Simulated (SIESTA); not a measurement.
Crystal: MnCo.

```
CELL_PARAMETERS angstrom
2.85360 0.00000 0.00000
0.00000 2.85360 0.00000
0.00000 0.00000 2.85360
ATOMIC_POSITIONS crystal
Co 0.50000 0.50000 0.50000
Mn 0.00000 0.00000 0.00000
```

The cell comes from a database or a generator and needn't be the stable form of this composition.

```yaml
Program: SIESTA 5.4.2
Task: single point
Functional: PBE
Potentials_or_basis: PseudoDojo 0.4 standard (PBE files)
Basis: DZP (energy shift 0.003 Ry; two zetas on semicore shells)
Grid_cutoff: 800 Ry
Energy_shift: 0.003 Ry
k_mesh: 9 × 9 × 9
Occupations: fermi-dirac, width 0.05 eV
Spin: collinear spin, ferromagnetic start
Starting_moments: "[2.0, 4.0] μB"
```

On this cell: pressure -1.1 GPa; largest force zero by symmetry; net moment 4.03 μB per cell; site moments Co +1.08; Mn +2.95 μB; band gap on the k mesh none (metal or under the smearing width).

The same run follows on a disturbed copy (atoms moved at random, drawn with an rms of 0.05 Å):

```
CELL_PARAMETERS angstrom
2.85360 0.00000 0.00000
0.00000 2.85360 0.00000
0.00000 0.00000 2.85360
ATOMIC_POSITIONS crystal
Co 0.49913 0.50437 0.49006
Mn 0.99083 0.00424 0.99675
```

Task: What changes?

Result: The energy (extrapolated to zero smearing) moves by +1.7 meV/atom; pressure -1.2 GPa; largest force 0.230 eV/Å; net moment 4.03 μB per cell; site moments Co +1.08; Mn +2.95 μB; band gap on the k mesh none (metal or under the smearing width).

Forces in eV/Å, atoms in the order of the input:
```
Co  -0.179 -0.005  0.144
Mn   0.178 -0.001 -0.140
```

Stress tensor (GPa, compression positive):
```
-1.25  0.01 -0.07
 0.01 -1.14 -0.03
-0.07 -0.03 -1.18
```

Caveats: short orbitals over semicore shells can move pressures by several GPa; the basis of atomic orbitals isn't converged, which shifts pressures, moduli and gaps.

Timing: of two timed runs behind this (PBE single point; inputs of 2 atoms), the shorter took 2.3 min of wall time and the longer 2.4 min, on one thread of Arm Neoverse V1. Launch command of the longer: `siesta MnCo.fdf > MnCo.out 2>&1`. The hosts were shared with other jobs, which can slow a run.
